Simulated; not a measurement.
# C2H4F3GaO: a spread of methods and bases, part 2 of 2

Gaussian basis; the settings change from run to run. The steps go on from the part before.

### 7 wPBEh/cc-pVTZ

Set apart from the defaults: atoms shaken by 0.15 Å, density fitting with cc-pVTZ-jkfit, high accuracy.

in.yaml reads:

```yaml
crystal:
  periodic: [false, false, false]
  atoms:
    - {symbol: F, position_ang: [0.511672, -0.868336, 2.282466]}
    - {symbol: C, position_ang: [-0.208569, -1.028761, 0.995862]}
    - {symbol: F, position_ang: [-1.332364, -1.878313, 0.858594]}
    - {symbol: F, position_ang: [0.690136, -1.581370, 0.050119]}
    - {symbol: C, position_ang: [-0.454970, 0.470843, 0.470670]}
    - {symbol: O, position_ang: [0.304562, 0.988825, -0.170097]}
    - {symbol: Ga, position_ang: [0.980507, 1.336350, -1.481257]}
    - {symbol: H, position_ang: [-1.478943, 0.046759, -0.235283]}
    - {symbol: H, position_ang: [-1.220416, 0.558597, 1.083311]}
    - {symbol: H, position_ang: [2.380364, 1.817443, -1.515822]}
    - {symbol: H, position_ang: [0.641552, 0.257363, -2.782508]}
basis:
  gaussian: {orbitals: cc-pVTZ, fitting: {mean_field: cc-pVTZ-jkfit}}
hamiltonian: {xc: {name: wPBEh}}
accuracy: high
output: {forces: true}
```

Run with:

```sh
> dft run in.yaml --threads 4 --pin off --events-out ev --progress --plain --max-ram 11315MiB
```

The program printed, shortened:

```text
Functional definition: wPBEh
  name "wPBEh"
  cite "Heyd, Scuseria & Ernzerhof, J. Chem. Phys. 118, 8207 (2003) doi:10.1063/1.1564060"
  cite "Krukau, Vydrov, Izmaylov & Scuseria, J. Chem. Phys. 125, 224106 (2006) doi:10.1063/1.2404663"
  cite "Heyd & Scuseria, J. Chem. Phys. 120, 7274 (2004) doi:10.1063/1.1668634"
  cite "Ernzerhof & Perdew, J. Chem. Phys. 109, 3313 (1998) doi:10.1063/1.476928"
  cite "Perdew, Burke & Ernzerhof, Phys. Rev. Lett. 77, 3865 (1996) doi:10.1103/PhysRevLett.77.3865"
  parent pbe
[...]
801 factors; integrals over basis functions are off by at most 8.4e-1 eV
801 factors; integrals over basis functions are off by at most 3.3e-10 eV
[...]
mean field -64695.54701319 eV, -2377.5175005179 hartree, gradient 4.4e-8 eV, S^2 0.000000; 0 other end points of the search recorded, 0 dependent functions left out
[...]
Atom 1 at    -0.208569    -1.028761     0.995862 Å, force     2.586091     0.189422    -2.494014 eV/Å
Atom 2 at    -1.332364    -1.878313     0.858594 Å, force     2.608627     1.940524     2.185295 eV/Å
Atom 3 at     0.690136    -1.581370     0.050119 Å, force    -0.861450     0.360287     2.364069 eV/Å
Atom 4 at    -0.454970     0.470843     0.470670 Å, force   -14.419230   -15.121408     5.129167 eV/Å
Atom 5 at     0.304562     0.988825    -0.170097 Å, force     7.073611     7.261187     2.533315 eV/Å
Atom 6 at     0.980507     1.336350    -1.481257 Å, force     5.566484     0.188492   -12.574042 eV/Å
Atom 7 at    -1.478943     0.046759    -0.235283 Å, force     1.730217     0.349216     0.179217 eV/Å
Atom 8 at    -1.220416     0.558597     1.083311 Å, force    -2.703378     4.204515     4.485103 eV/Å
Atom 9 at     2.380364     1.817443    -1.515822 Å, force     1.056742     1.160224     0.116091 eV/Å
Atom 10 at     0.641552     0.257363    -2.782508 Å, force    -0.286170     1.266179     0.969937 eV/Å
Dipole moment:    -0.123050     0.704760    -0.111870 e Å
```

It took 9.5 s on 4 threads of Arm Neoverse V2, shared host; peak memory 1.1 GiB.

Largest force 21.515 eV/Å, dipole 3.48 D.

### 8 PBE0/6-31G*

This run has density fitting with cc-pVTZ-jkfit, relativity set to scalar.

in.yaml reads:

```yaml
crystal:
  periodic: [false, false, false]
  atoms:
    - {symbol: F, position_ang: [0.431841, -0.978397, 2.042291]}
    - {symbol: C, position_ang: [-0.275541, -1.063113, 0.915954]}
    - {symbol: F, position_ang: [-1.299533, -1.895327, 1.135853]}
    - {symbol: F, position_ang: [0.520405, -1.638368, -0.006785]}
    - {symbol: C, position_ang: [-0.772662, 0.286369, 0.436713]}
    - {symbol: O, position_ang: [0.285823, 1.128321, 0.143432]}
    - {symbol: Ga, position_ang: [1.120344, 1.104202, -1.452391]}
    - {symbol: H, position_ang: [-1.432292, 0.084656, -0.419433]}
    - {symbol: H, position_ang: [-1.382808, 0.708623, 1.242875]}
    - {symbol: H, position_ang: [2.452579, 1.899890, -1.448349]}
    - {symbol: H, position_ang: [0.351845, 0.363135, -2.590160]}
basis:
  gaussian: {orbitals: "6-31G*", fitting: {mean_field: cc-pVTZ-jkfit}}
hamiltonian: {xc: {name: PBE0}, pseudopotentials: {relativity: scalar}}
output: {forces: true}
```

Same command.

The program printed, shortened:

```text
Functional definition: PBE0
  name "PBE0"
  cite "Adamo & Barone, J. Chem. Phys. 110, 6158 (1999) doi:10.1063/1.478522"
  cite "Perdew, Burke & Ernzerhof, Phys. Rev. Lett. 77, 3865 (1996) doi:10.1103/PhysRevLett.77.3865"
  parent pbe
[...]
801 factors; integrals over basis functions are off by at most 1.1e-1 eV
[...]
mean field -65111.45979608 eV, -2392.8020133735 hartree, gradient 4.2e-5 eV, S^2 0.000000; 0 other end points of the search recorded, 0 dependent functions left out
[...]
reference -65111.45983071 eV, -2392.8020146460 hartree; 41, 41 occupied and 92, 92 virtual orbitals, 801 factors
Total energy: -65111.45983071 eV, -2392.8020146460 hartree
Relativity: scalar
Atom 0 at     0.431841    -0.978397     2.042291 Å, force     0.091609     0.077264     0.150568 eV/Å
Atom 1 at    -0.275541    -1.063113     0.915954 Å, force     0.062552     0.025486    -0.011106 eV/Å
Atom 2 at    -1.299533    -1.895327     1.135853 Å, force    -0.188784    -0.072622     0.009183 eV/Å
Atom 3 at     0.520405    -1.638368    -0.006785 Å, force     0.094167     0.002373    -0.172654 eV/Å
Atom 4 at    -0.772662     0.286369     0.436713 Å, force    -0.075234    -0.205915    -0.021212 eV/Å
Atom 5 at     0.285823     1.128321     0.143432 Å, force     0.153219     0.185624     0.058250 eV/Å
Atom 6 at     1.120344     1.104202    -1.452391 Å, force    -0.038391    -0.100394    -0.011021 eV/Å
Atom 7 at    -1.432292     0.084656    -0.419433 Å, force    -0.044989     0.023971    -0.060834 eV/Å
Atom 8 at    -1.382808     0.708623     1.242875 Å, force    -0.022100     0.063869     0.019070 eV/Å
Atom 9 at     2.452579     1.899890    -1.448349 Å, force    -0.059387    -0.031004     0.009073 eV/Å
Atom 10 at     0.351845     0.363135    -2.590160 Å, force     0.027340     0.031348     0.030684 eV/Å
Dipole moment:    -0.109617     0.195739    -0.354937 e Å
```

Wall time 1.6 s (4 threads of Arm Neoverse V2, shared host); peak memory 0.27 GiB.

Largest force 0.248 eV/Å, dipole 2.02 D.

### 9 RPA/aug-cc-pVTZ

This run has finite nuclei.

Changes to in.yaml since step 8:

```diff
@@ -15,4 +15,4 @@
 basis:
-  gaussian: {orbitals: "6-31G*", fitting: {mean_field: cc-pVTZ-jkfit}}
-hamiltonian: {xc: {name: PBE0}, pseudopotentials: {relativity: scalar}}
-output: {forces: true}
+  gaussian: {orbitals: aug-cc-pVTZ, nuclear_model: gaussian}
+hamiltonian: {xc: {name: PBE}}
+correlation: {method: rpa}
```

The command is unchanged.

The program printed, shortened:

```text
Functional definition: PBE
  name "PBE"
  cite "Perdew, Burke & Ernzerhof, Phys. Rev. Lett. 77, 3865 (1996) doi:10.1103/PhysRevLett.77.3865"
  parent pbe
[...]
2575 factors; integrals over basis functions are off by at most 9.5e-4 eV
[...]
mean field -64700.53306436 eV, -2377.7007345187 hartree, gradient 4.2e-6 eV, S^2 0.000000; 0 other end points of the search recorded, 0 dependent functions left out
15 core orbitals not correlated: weight in the atoms' cores, before any rotation towards them, 1.000 or more for the frozen orbitals, at most 0.000 for the correlated occupied ones
reference -64616.65524201 eV, -2374.6182814018 hartree; 26, 26 occupied and 386, 386 virtual orbitals, 2575 factors
Total energy: -64680.68392280 eV, -2376.9712920206 hartree
```

It took 23 s on 4 threads of Arm Neoverse V2, shared host; peak memory 2.6 GiB.

### 10 RPBE/aug-pcseg-2

This run has multiplicity 3, atoms shaken by 0.08 Å, D3(BJ) with three-body dispersion.

in.yaml reads:

```yaml
crystal:
  periodic: [false, false, false]
  atoms:
    - {symbol: F, position_ang: [0.476553, -0.948915, 1.896230]}
    - {symbol: C, position_ang: [-0.304269, -1.176723, 0.915829]}
    - {symbol: F, position_ang: [-1.359611, -1.947177, 1.163263]}
    - {symbol: F, position_ang: [0.490241, -1.657685, 0.049796]}
    - {symbol: C, position_ang: [-0.702481, 0.329289, 0.416696]}
    - {symbol: O, position_ang: [0.213662, 1.174504, 0.163627]}
    - {symbol: Ga, position_ang: [1.224754, 1.139069, -1.387543]}
    - {symbol: H, position_ang: [-1.388357, 0.070580, -0.415242]}
    - {symbol: H, position_ang: [-1.352155, 0.694494, 1.359873]}
    - {symbol: H, position_ang: [2.526735, 1.915504, -1.538980]}
    - {symbol: H, position_ang: [0.440291, 0.333906, -2.444476]}
basis:
  gaussian: {orbitals: aug-pcseg-2}
magnetization: {spin_polarized: true, initial_magnetization: 2}
hamiltonian: {xc: {name: RPBE}, dispersion: d3bjatm}
output: {forces: true}
```

Same command.

The program printed, shortened:

```text
Functional definition: RPBE
  name "RPBE"
  cite "Hammer, Hansen & Nørskov, Phys. Rev. B 59, 7413 (1999) doi:10.1103/PhysRevB.59.7413"
  cite "Perdew, Burke & Ernzerhof, Phys. Rev. Lett. 77, 3865 (1996) doi:10.1103/PhysRevLett.77.3865"
[...]
1880 factors; their error is unknown
[...]
mean field -64712.54343893 eV, -2378.1421076433 hartree, gradient 2.5e-5 eV, S^2 2.003362; 6 other end points of the search recorded, 0 dependent functions left out
[...]
reference -64712.54355263 eV, -2378.1421118217 hartree; 42, 40 occupied and 385, 387 virtual orbitals, 1880 factors
Total energy: -64713.61087152 eV, -2378.1813350675 hartree
Atom 0 at     0.476553    -0.948915     1.896230 Å, force     1.351234     0.235318     5.162244 eV/Å
Atom 1 at    -0.304269    -1.176723     0.915829 Å, force    -0.937913     2.979028    -1.326929 eV/Å
Atom 2 at    -1.359611    -1.947177     1.163263 Å, force    -0.414414    -0.258467     0.367393 eV/Å
Atom 3 at     0.490241    -1.657685     0.049796 Å, force     1.586169    -2.912597    -4.120892 eV/Å
Atom 4 at    -0.702481     0.329289     0.416696 Å, force    -5.232312    -1.541653     3.386372 eV/Å
Atom 5 at     0.213662     1.174504     0.163627 Å, force     1.758823     1.853832     0.000671 eV/Å
Atom 6 at     1.224754     1.139069    -1.387543 Å, force     1.018967    -0.161497    -1.064517 eV/Å
Atom 7 at    -1.388357     0.070580    -0.415242 Å, force     0.006264     0.182208    -0.249377 eV/Å
Atom 8 at    -1.352155     0.694494     1.359873 Å, force     0.794672    -0.614069    -1.737108 eV/Å
Atom 9 at     2.526735     1.915504    -1.538980 Å, force     0.473815     0.352021     0.077061 eV/Å
Atom 10 at     0.440291     0.333906    -2.444476 Å, force    -0.405305    -0.114125    -0.494917 eV/Å
Dipole moment:    -0.491673    -0.217768     0.361338 e Å
```

It took 43 s on 4 threads of Arm Neoverse V2, shared host; peak memory 1.7 GiB.

Largest force 6.420 eV/Å, dipole 3.11 D, ⟨S²⟩ 2.003.

### 11 The runs in one table

```tsv
level	charge	multiplicity	geometry	functions	energy (eV)	time
wB97X/ANO-RCC-VTZP	0	1	shaken	279	-65247.344	29 s
SVWN5/STO-3G	0	3	shaken	52	-63750.772	2.7 s
r2SCAN0/aug-pcseg-2	0	1	relaxed	427	-64713.165	17 s
RPBE/def2-mTZVP	0	1	shaken, point charge	167	-64714.197	2.1 s
wPBEh/def2-TZVPD	0	1	relaxed	324	-64702.550	7 s
wPBEh/cc-pVTZ	0	1	shaken	279	-64695.547	9.5 s
PBE0/6-31G*	0	1	relaxed	133	-65111.460	1.6 s
RPA/aug-cc-pVTZ	0	1	relaxed	427	-64680.684	23 s
RPBE/aug-pcseg-2	0	3	shaken	427	-64713.611	43 s
```

### 12 Summary of results

What follows sums up all 2 parts.

```
                                         quantity                   value
                                             runs                       9
                                         quickest      PBE0/6-31G*, 1.6 s
                                          slowest  RPBE/aug-pcseg-2, 43 s
spread of total energies, same state and geometry                430.8 eV
```

What this shows: Run time spans a factor of 27, from PBE0/6-31G* to RPBE/aug-pcseg-2. The jobs differ in tasks and options as well as level. The totals spread over 431 eV; they can't be compared across methods or bases. Some of these runs are scalar-relativistic and others not, which shifts the totals of all-electron atoms past neon by several eV an atom and more; core potentials, where a basis has them, take the core out of the total altogether. At the PBE0-D4/def2-TZVP geometry and in the same state, the sound runs without point charges leave forces up to 0.25 eV/Å (PBE0/6-31G*), against 21.5 eV/Å where the atoms were moved.
